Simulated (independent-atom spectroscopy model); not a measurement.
**La2O3: what X-rays and electrons would show**

Ahead of a measurement on La2O3, estimate its thin-foil X-ray spectrum, its electron mean free paths, its photoelectron survey and its attenuation of X-rays.

The numbers are computed with independent-atom spectroscopy model (version 2): independent atoms, textbook formulas over atomic cross sections; no chemical shifts or fine structure; level and line energies, yields and scattering factors come from tables.

**1. Composition and density**

| Item | Value |
| --- | --- |
| formula | La2O3 |
| density | 6.61 g/cm³ (from a deposited cell) |
| molar mass | 325.81 g/mol |
| atoms per volume | 61.1 per nm³ |

| element | atoms (%) | mass (%) |
| --- | --- | --- |
| La | 40.0 | 85.3 |
| O | 60.0 | 14.7 |

**2. Thin-foil X-ray spectrum**

Model: thin-foil X-ray emission: photons = atoms x relativistic binary-encounter-Bethe cross section (averaged denominator) with Coster-Kronig feeding x tabulated yield and branching; no absorption or detector response; main K, L (from Ca) and M (from Gd) lines over 0.5 percent, close pairs merged.

Input values:

```json
{
  "elements": ["La", "O"],
  "counts": [2, 3],
  "density": 6.61,
  "beam_energy": 300.0,
  "range_end": 10
}
```

Units: density in g/cm³, beam_energy in keV, range_end in keV.

Values from the result record (blanks as "-"):

```text
{
  "status": "converged",
  "line_element": ["O", "La", "La", "La", "La", "La", "La", "La", "La", "La", "La"],
  "line_name": ["Ka1+2", "Ll", "Ln", "La1+2", "Lb1", "Lb4", "Lb3", "Lb6", "Lb2+15", "Lg1", "Lg2+3"],
  "line_energy [keV]": [0.5249, 4.1214, 4.5293, 4.6493, 5.0421, 5.0619, 5.1429, 5.2123, 5.3838, 5.7917, 6.0693],
  "line_intensity [% of strongest]": [78.908, 3.8866, 1.2279, 100.0, 44.466, 6.8289, 10.475, 0.8858, 16.341, 7.4253, 4.0458]
}
```

Spectrum (EDX), without widths or background.

```
 O Kα1+2 0.5249      78.9 #########################
    La Lℓ 4.121      3.89 #
    La Lη 4.529      1.23 
 La Lα1+2 4.649       100 ################################
   La Lβ1 5.042      44.5 ##############
   La Lβ4 5.062      6.83 ##
   La Lβ3 5.143      10.5 ###
   La Lβ6 5.212     0.886 
La Lβ2+15 5.384      16.3 #####
   La Lγ1 5.792      7.43 ##
 La Lγ2+3 6.069      4.05 #
```
(% of the strongest)

**3. Electron mean free paths**

Model: electron mean free paths: inelastic by TPP-2M with the stated gap parameter, elastic and transport from Dirac partial-wave cross sections of free atoms, attenuation length as the inelastic path times 1 - 0.738 albedo.

Input values:

```json
{
  "elements": ["La", "O"],
  "counts": [2, 3],
  "density": 6.61,
  "electron_energy": [414.0, 500.0, 700.0, 1200.0, 2000.0, 2910.0, 5000.0, 8000.0],
  "valence_electrons": 36,
  "tpp_gap_parameter": 0.0
}
```

Units: density in g/cm³, electron_energy in eV, tpp_gap_parameter in eV.

Values from the result record (blanks as "-"):

```text
{
  "status": "converged",
  "inelastic [nm]": [0.95708, 1.0864, 1.3765, 2.0556, 3.0607, 4.1339, 6.4417, 9.5402],
  "elastic [nm]": [0.51845, 0.56933, 0.67929, 0.91935, 1.2394, 1.5567, 2.187, 2.9806],
  "transport [nm]": [2.2763, 2.6639, 3.7352, 6.9263, 13.117, 21.723, 46.564, 93.514],
  "albedo": [0.296, 0.28968, 0.26929, 0.22886, 0.18919, 0.15988, 0.12153, 0.092574],
  "attenuation_length [nm]": [0.74801, 0.85414, 1.103, 1.7084, 2.6334, 3.6462, 5.8639, 8.8884],
  "plasmon_energy [eV]": 24.612
}
```

| energy (eV) | inelastic (nm) | elastic (nm) | transport (nm) | 3 × attenuation length (nm) |
| --- | --- | --- | --- | --- |
| 414.0 | 0.957 | 0.518 | 2.28 | 2.24 |
| 500.0 | 1.09 | 0.569 | 2.66 | 2.56 |
| 700.0 | 1.38 | 0.679 | 3.74 | 3.31 |
| 1200 | 2.06 | 0.919 | 6.93 | 5.13 |
| 2000 | 3.06 | 1.24 | 13.1 | 7.90 |
| 2910 | 4.13 | 1.56 | 21.7 | 10.9 |
| 5000 | 6.44 | 2.19 | 46.6 | 17.6 |
| 8000 | 9.54 | 2.98 | 93.5 | 26.7 |

**4. Photoelectron survey**

Model: photoelectron survey: area = atoms x Dirac-Hartree-Slater cross section x dipole angular factor (unpolarised) x TPP-2M path with the stated gap; tabulated elemental binding energies, no chemical shifts, flat transmission; full shells over 14 eV, above 150 eV kinetic energy and 1 percent.

Input values:

```json
{
  "elements": ["La", "O"],
  "counts": [2, 3],
  "density": 6.61,
  "photon_energy": 1486.7,
  "source_analyser_angle": 54.7,
  "valence_electrons": 36,
  "tpp_gap_parameter": 0.0
}
```

Units: density in g/cm³, photon_energy in eV, source_analyser_angle in degrees, tpp_gap_parameter in eV.

Values from the result record (blanks as "-"):

```text
{
  "status": "converged",
  "peak_element": ["La", "La", "La", "La", "La", "La", "La", "La", "O", "La", "La", "La", "La"],
  "peak_orbital": ["5p3/2", "5p1/2", "5s", "4d5/2", "4d3/2", "4p3/2", "4p1/2", "4s", "1s", "3d5/2", "3d3/2", "3p3/2", "3p1/2"],
  "peak_binding [eV]": [16.8, 19.3, 34.3, 102.5, 105.3, 196.0, 205.8, 274.7, 532.0, 836.0, 853.0, 1128.0, 1209.0],
  "peak_area [% of strongest]": [3.0595, 1.5383, 1.5506, 24.421, 16.921, 17.483, 8.4164, 6.8562, 21.063, 100.0, 67.903, 30.032, 11.658]
}
```

With kinetic energies (work function left out):

| peak | binding (eV) | kinetic (eV) | area (%) |
| --- | --- | --- | --- |
| La 5p3/2 | 16.8 | 1469.9 | 3.06 |
| La 5p1/2 | 19.3 | 1467.4 | 1.54 |
| La 5s | 34.3 | 1452.4 | 1.55 |
| La 4d5/2 | 102.5 | 1384.2 | 24.4 |
| La 4d3/2 | 105.3 | 1381.4 | 16.9 |
| La 4p3/2 | 196.0 | 1290.7 | 17.5 |
| La 4p1/2 | 205.8 | 1280.9 | 8.42 |
| La 4s | 274.7 | 1212.0 | 6.86 |
| O 1s | 532.0 | 954.7 | 21.1 |
| La 3d5/2 | 836.0 | 650.7 | 100 |
| La 3d3/2 | 853.0 | 633.7 | 67.9 |
| La 3p3/2 | 1128.0 | 358.7 | 30.0 |
| La 3p1/2 | 1209.0 | 277.7 | 11.7 |

Spectrum (XPS); heights are relative areas.

```
La 5p3/2 16.80      3.06 #
La 5p1/2 19.30      1.54 
   La 5s 34.30      1.55 
La 4d5/2 102.5      24.4 ########
La 4d3/2 105.3      16.9 #####
La 4p3/2 196.0      17.5 ######
La 4p1/2 205.8      8.42 ###
   La 4s 274.7      6.86 ##
    O 1s 532.0      21.1 #######
La 3d5/2 836.0       100 ################################
La 3d3/2 853.0      67.9 ######################
 La 3p3/2 1128      30.0 ##########
 La 3p1/2 1209      11.7 ####
```
(% of the strongest)

**5. How far X-rays get**

Model: mass attenuation by the mixture rule over the Elam, Ravel and Sieber tables (photoabsorption, coherent and incoherent scattering); narrow-beam half-value layer.

Input values:

```json
{
  "elements": ["La", "O"],
  "counts": [2, 3],
  "density": 6.61,
  "photon_energy": [2.51, 5, 6.65, 10, 17.48, 80, 122.1, 140.5, 150, 424.0]
}
```

Units: density in g/cm³, photon_energy in keV.

Values from the result record (blanks as "-"):

```text
{
  "status": "converged",
  "mass_attenuation [cm^2/g]": [1268.0, 226.91, 481.55, 168.63, 38.267, 3.5863, 1.1971, 0.84575, 0.72267, 0.11722],
  "half_value_layer [mm]": [0.00082702, 0.0046213, 0.0021776, 0.0062186, 0.027403, 0.2924, 0.87595, 1.2399, 1.4511, 8.9459],
  "photo_share [%]": [99.504, 98.012, 99.228, 98.435, 96.051, 92.606, 84.835, 80.725, 78.489, 27.717],
  "coherent_share [%]": [0.49427, 1.9691, 0.76052, 1.5241, 3.7147, 4.1845, 5.9754, 6.5862, 6.8543, 6.0428],
  "incoherent_share [%]": [0.0017484, 0.019261, 0.011218, 0.040903, 0.23469, 3.2094, 9.1897, 12.688, 14.656, 66.24]
}
```

With the share that passes 1 mm:

| energy (keV) | μ/ρ (cm²/g) | μ (1/cm) | half-value layer (mm) | through 1 mm |
| --- | --- | --- | --- | --- |
| 2.510 | 1270 | 8380 | 8.27e-04 | < 1e-13 |
| 5.000 | 227 | 1500 | 0.00462 | < 1e-13 |
| 6.650 | 482 | 3180 | 0.00218 | < 1e-13 |
| 10.00 | 169 | 1110 | 0.00622 | < 1e-13 |
| 17.48 | 38.3 | 253 | 0.0274 | 1.0e-11 |
| 80.00 | 3.59 | 23.7 | 0.292 | 0.093 |
| 122.1 | 1.20 | 7.91 | 0.876 | 0.45 |
| 140.5 | 0.846 | 5.59 | 1.24 | 0.57 |
| 150.0 | 0.723 | 4.78 | 1.45 | 0.62 |
| 424.0 | 0.117 | 0.775 | 8.95 | 0.93 |

**6. Results**

| quantity | value |
| --- | --- |
| strongest thin-foil line | La Lα1+2, 4.649 keV |
| inelastic path at 1200 eV | 2.06 nm |
| attenuation length there | 1.71 nm |
| free-electron plasmon energy | 24.6 eV |
| strongest photoelectron peak | La 3d5/2, 836.0 eV |
| half-value layer at 2.510 and 424.0 keV | 8.27e-04 and 8.95 mm |

In the thin-foil spectrum the strongest is La Lα1+2 at 4.649 keV; La gives 71 % of the summed signal with 40 % of the atoms. At 1200 eV, 95 % of a signal at normal exit comes from the top 5.1 nm (three attenuation lengths). Above that the inelastic path grows about as energy to the power 0.81. With the gap parameter at zero the paths are too short if the compound is an insulator. In the survey the strongest is La 3d5/2 at 836.0 eV; La gives 93 % of the summed signal with 40 % of the atoms. The 2s peaks of N, O and F are left out. Absorption leads at 150.0 keV and Compton scattering from 424.0 keV on. μ/ρ rises across an edge between 5 and 6.65 keV. These are estimates from free-atom data; close to edges a real sample differs.
